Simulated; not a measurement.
**NbC: response to strain**

Aim: deform NbC (zz strain of -3 %) and compute stress, forces and field gradients with LAPW, PAW and all-electron datasets made for the crystal.

Computed with an electronic-structure code (DFT PBE, scalar-relativistic, unless a step's input says otherwise).

### 1 The starting structure

The structure is cubic, space group Fm-3m (No. 225). The conventional cell has a = 4.400 Å, b = 4.400 Å, c = 4.400 Å, α = 90.00°, β = 90.00°, γ = 90.00°. Nb (site symmetry m-3m) has 6 C at 2.20 Å as nearest neighbours. C (site symmetry m-3m) has 6 Nb at 2.20 Å as nearest neighbours.

Structure file:

```
Nb C
1.0
     0.00000    2.20000    2.20000
     2.20000    0.00000    2.20000
     2.20000    2.20000    0.00000
Nb C
1 1
Direct
  0.00000 0.00000 0.00000
  0.50000 0.50000 0.50000
```

Atoms are numbered in the order of the input: Nb1, C2.

### 2 After the deformation

Space group Fm-3m before, I4/mmm after.

### 3 LAPW, all electrons

The input, input.yaml:

```yaml
crystal:
  lattice:
    - [0.0, 2.2, 2.134]
    - [2.2, 0.0, 2.134]
    - [2.2, 2.2, 0.0]
  atoms:
    - { symbol: Nb, position: [0.0, 0.0, 0.0] }
    - { symbol: C, position: [0.5, 0.5, 0.5] }
kpoints:
  mp_grid: { grid: [14, 14, 14] }
  band_path:
    path:
      - [0.0, 0.0, 0.0]
      - [0.0, 0.5, 0.5]
      - [0.25, 0.75, 0.5]
      - [0.0, 0.5, 0.0]
      - [0.0, 0.0, 0.0]
      - [0.5, 0.5, 0.0]
      - [0.3828515251, 0.6171484749, 0.0]
      - [-0.3828515251, 0.3828515251, 0.0]
      - [0.0, 0.0, 0.0]
    npoints: 5
scf:
  occupations: { method: fermi_dirac, width: 0.08 }
hamiltonian:
  xc: pbe
  pseudopotentials: { kind: all_electron, lapw: { basis_error: 0.00025 } }
output:
  forces: true
  stress: true
  eigenvalues: true
```

On the command line:

```sh
dft run input.yaml --threads 1 --pin off --max-ram 3072MiB --backend cpu --events-out ev --progress --plain --runs-dir out
```

Output (excerpt; [...] marks lines left out):

```text
LAPW: plane waves up to 9.799 Å⁻¹, error target 2.5e-4 eV per atom; small_component_spin mean_spin; C in spheres of 0.944 Å, 6 of its electrons in bands, Dirac shells []; Nb in spheres of 1.190 Å, 31 of its electrons in bands, Dirac shells []
[...]
Pseudopotentials: kind: all_electron
Pseudopotential: Nb, LAPW, valence charge 31, Koelling and Harmon's equation, gaussian nucleus
Pseudopotential: C, LAPW, valence charge 6, Koelling and Harmon's equation, gaussian nucleus
Functional definition: PBE
[...]
Crystal: 2 atoms, lattice volume = 20.657 Å³
Basis set: ecut = 365.8368882623585 eV, 331 PW (Γ), exchange–correlation at level 2
Bands: 23, of which v1, the nominal top of the filled ones, is band 19 counted from 1 (18 counted from 0)
Symmetry: 16 space group operations
Space group: I4/mmm (ITA 139), of the structure as read, at distance tolerance 2.7e-5 Å
k-points: 244 of 2744
[...]
SCF iter   1: F=—  HF=-104987.138193 eV  |F-HF|=—  |Δ(HF+E_count)|=         —  Δρ=1.92e-1  dr2=9.57e0  ethr=2.59e-2  ⟨swp⟩=2.0  Hψ=35919  notcnv=0
[...]
the basis was enlarged: its passes take 231.8 KiB over the memory plan, 1 of 1 planned eigensolver slots
[...]
SCF iter  10: F=-104983.476570 eV  HF=-104983.476570 eV  |F-HF|=8.88e-10  |Δ(HF+E_count)|=   3.69e-8  Δρ=2.56e-6  dr2=1.08e-9  ethr=4.21e-10  ⟨swp⟩=2.0  Hψ=18270  notcnv=0
[...]
NSCF: frozen V_eff on 41 k-points
SCF converged after 10 iterations
Free energy (F): -104983.476570 eV
[...]
E sigma→0 (E₀):  -104983.469722 eV
Entropy (-TS):   -0.013696 eV (-6.848 meV/atom)
Fermi energy:    22.467305 eV
[...]
--- Forces (eV/Å), atoms counted from 1 ---
  atom   1  Nb    -0.00000000     0.00000000     0.00000000
  atom   2  C      0.00000000    -0.00000000    -0.00000000
[...]
--- Stress (GPa, compression-positive) ---
       24.188245       0.000000      -0.000000
        0.000000      24.188245      -0.000000
       -0.000000      -0.000000      48.976826
  P = ⅓ Tr σ = 32.4511 GPa (324.511 kbar)
--- Band table (eV; the first three rows and the last of 244) ---
[...]
```

It took 59 s on 1 thread of Intel Xeon Platinum 8375C at 2.90GHz (Ice Lake), shared host; peak memory 0.9 GiB.

Result: pressure 32.45 GPa; no gap.

### 4 PAW on the default files

The input, input.yaml:

```yaml
crystal:
  lattice:
    - [0.0, 2.2, 2.134]
    - [2.2, 0.0, 2.134]
    - [2.2, 2.2, 0.0]
  atoms:
    - { symbol: Nb, position: [0.0, 0.0, 0.0] }
    - { symbol: C, position: [0.5, 0.5, 0.5] }
kpoints:
  mp_grid: { grid: [14, 14, 14] }
scf:
  occupations: { method: fermi_dirac, width: 0.08 }
hamiltonian:
  xc: pbe
  pseudopotentials: { kind: paw }
output:
  forces: true
  stress: true
  eigenvalues: true
  efg: { contact_densities: true }
```

On the command line:

```sh
dft run input.yaml --threads 1 --pin off --max-ram 3072MiB --backend cpu --events-out ev --progress --plain --runs-dir out
```

Output (excerpt; [...] marks lines left out):

```text
Nb: output.efg is read without spin–orbit coupling, which moves field gradients at and beside such atoms by some per cent and up to a factor of two; PAW files take it under magnetization.noncollinear and magnetization.spin_orbit
[...]
Pseudopotentials: kind: paw
Pseudopotential: Nb, paw, valence charge 13, recommended cutoff 420 eV (normal)
Pseudopotential: C, paw, valence charge 4, recommended cutoff 420 eV (normal)
Functional definition: PBE
[...]
Crystal: 2 atoms, lattice volume = 20.657 Å³
Basis set: ecut = 420 eV, 395 PW (Γ), exchange–correlation on 48×48×48 points (8 copies of the dense FFT grid, shifted against one another)
Bands: 13, of which v1, the nominal top of the filled ones, is band 9 counted from 1 (8 counted from 0)
Symmetry: 16 space group operations
Space group: I4/mmm (ITA 139), of the structure as read, at distance tolerance 2.7e-5 Å
k-points: 244 of 2744
[...]
  atom   1  Nb     0.00000000     0.00000000     0.00000000
  atom   2  C     -0.00000000    -0.00000000    -0.00000000
[...]
--- Stress (GPa, compression-positive) ---
       24.228826       0.000000      -0.000000
        0.000000      24.228826      -0.000000
       -0.000000      -0.000000      49.021305
  P = ⅓ Tr σ = 32.4930 GPa (324.930 kbar)
--- PAW observables at the nuclei: V_zz in 10²¹ V/m², potentials from the cell's mean, atoms counted from 1 ---
  atom   1  Nb V_zz =    -6.061465   η = 0.0000   by run symmetry: allowed
            electrostatic potential = -6146.583074 V   contact ρ = 540911.622240 e/Å³
  atom   2  C  V_zz =    -0.445759   η = 0.0000   by run symmetry: allowed
            electrostatic potential = -428.603716 V   contact ρ = 869.394757 e/Å³
--- Band table (eV; the first three rows and the last of 244) ---
  k-point 0: bands = ["-35.1193", "-10.7796", "-10.7722", "-10.7722", "6.6355", "18.9076", "18.9076", "19.2668", "20.0974", "20.0974", "20.3251", "20.7147", "21.0367", "29.0871", "30.4237", "43.5715", "44.3469"]
[...]
```

It took 5.5 s on 1 thread of Intel Xeon Platinum 8375C at 2.90GHz (Ice Lake), shared host; peak memory 0.43 GiB.

In short: pressure 32.49 GPa; no gap; Vzz Nb1 -6.06 (η = 0.00), C2 -0.45 (η = 0.00) (10²¹ V/m²).

### 5 All-electron PAW on datasets made for the crystal

input.yaml: that of step 4 with these lines changed.

```diff
@@ -14,3 +14,3 @@
   xc: pbe
-  pseudopotentials: { kind: paw }
+  pseudopotentials: { kind: all_electron, datasets: crystal }
 output:
```

On the command line:

```sh
dft run input.yaml --threads 1 --pin off --max-ram 3072MiB --backend cpu --events-out ev --progress --plain --runs-dir out
```

Output (excerpt; [...] marks lines left out):

```text
[...]
band count auto-derived: 15 (N_el = 17.0; filled up to band 9; 13 by the electrons, moments and atoms)
Nb: output.efg is read without spin–orbit coupling, which moves field gradients at and beside such atoms by some per cent and up to a factor of two; PAW files take it under magnetization.noncollinear and magnetization.spin_orbit
[...]
Pseudopotentials: kind: all_electron
Pseudopotential: Nb, paw, valence charge 13, recommended cutoff 360 eV (normal), Koelling and Harmon's equation, gaussian nucleus
Pseudopotential: C, paw, valence charge 4, recommended cutoff 360 eV (normal), Koelling and Harmon's equation, gaussian nucleus
Functional definition: PBE
[...]
Crystal: 2 atoms, lattice volume = 20.657 Å³
Basis set: ecut = 360 eV, 331 PW (Γ), exchange–correlation on 40×40×40 points (8 copies of the dense FFT grid, shifted against one another)
[...]
--- Forces (eV/Å), atoms counted from 1 ---
  atom   1  Nb     0.00000000     0.00000000     0.00000000
  atom   2  C      0.00000000    -0.00000000    -0.00000000
[...]
--- Stress (GPa, compression-positive) ---
       24.191694       0.000000      -0.000000
        0.000000      24.191694      -0.000000
       -0.000000      -0.000000      48.981445
  P = ⅓ Tr σ = 32.4549 GPa (324.549 kbar)
--- PAW observables at the nuclei: V_zz in 10²¹ V/m², potentials from the cell's mean, atoms counted from 1 ---
  atom   1  Nb V_zz =    -6.208051   η = 0.0000   by run symmetry: allowed
            electrostatic potential = -6146.601774 V   contact ρ = 540971.348787 e/Å³
  atom   2  C  V_zz =    -0.451384   η = 0.0000   by run symmetry: allowed
            electrostatic potential = -428.592212 V   contact ρ = 869.544679 e/Å³
--- Band table (eV; the first three rows and the last of 244) ---
  k-point 0: bands = ["-33.1581", "-8.8153", "-8.8081", "-8.8081", "8.5999", "20.8706", "20.8706", "21.2299", "22.0603", "22.0603", "22.2868", "22.6761", "22.9975", "31.0687"]
[...]
```

Wall time 21 s (1 thread of Intel Xeon Platinum 8375C at 2.90GHz (Ice Lake), shared host); peak memory 0.63 GiB.

This run gives: pressure 32.45 GPa; no gap; Vzz Nb1 -6.21 (η = 0.00), C2 -0.45 (η = 0.00) (10²¹ V/m²).

### 6 Side by side

Stress (GPa, compression positive):

| method | xx | yy | zz | yz | xz | xy |
| --- | --- | --- | --- | --- | --- | --- |
| LAPW | 24.19 | 24.19 | 48.98 | 0.00 | 0.00 | 0.00 |
| PAW | 24.23 | 24.23 | 49.02 | 0.00 | 0.00 | 0.00 |
| crystal datasets | 24.19 | 24.19 | 48.98 | 0.00 | 0.00 | 0.00 |

```
          method  pressure (GPa)  Vzz Nb1 (10²¹ V/m²)  Vzz C2 (10²¹ V/m²)  SCF cycles, all passes
            LAPW           32.45                    –                   –                      10
             PAW           32.49                -6.06               -0.45                       6
crystal datasets           32.45                -6.21               -0.45                       8
```

### 7 Summary of results

```
                                 quantity                                              value
                                 pressure  LAPW 32.45, PAW 32.49, crystal datasets 32.45 GPa
largest shear or deviatoric stress (LAPW)                                          16.53 GPa
```

**Reading.** The largest part of the stress beyond the pressure is 16.53 GPa in size, in the zz component; the atoms are carried along and not relaxed. No run of the undeformed cell stands beside it, so the pressure holds what the given cell had before the change. PAW: stress within 0.04 GPa of LAPW. Crystal datasets: stress within 0.01 GPa of LAPW.
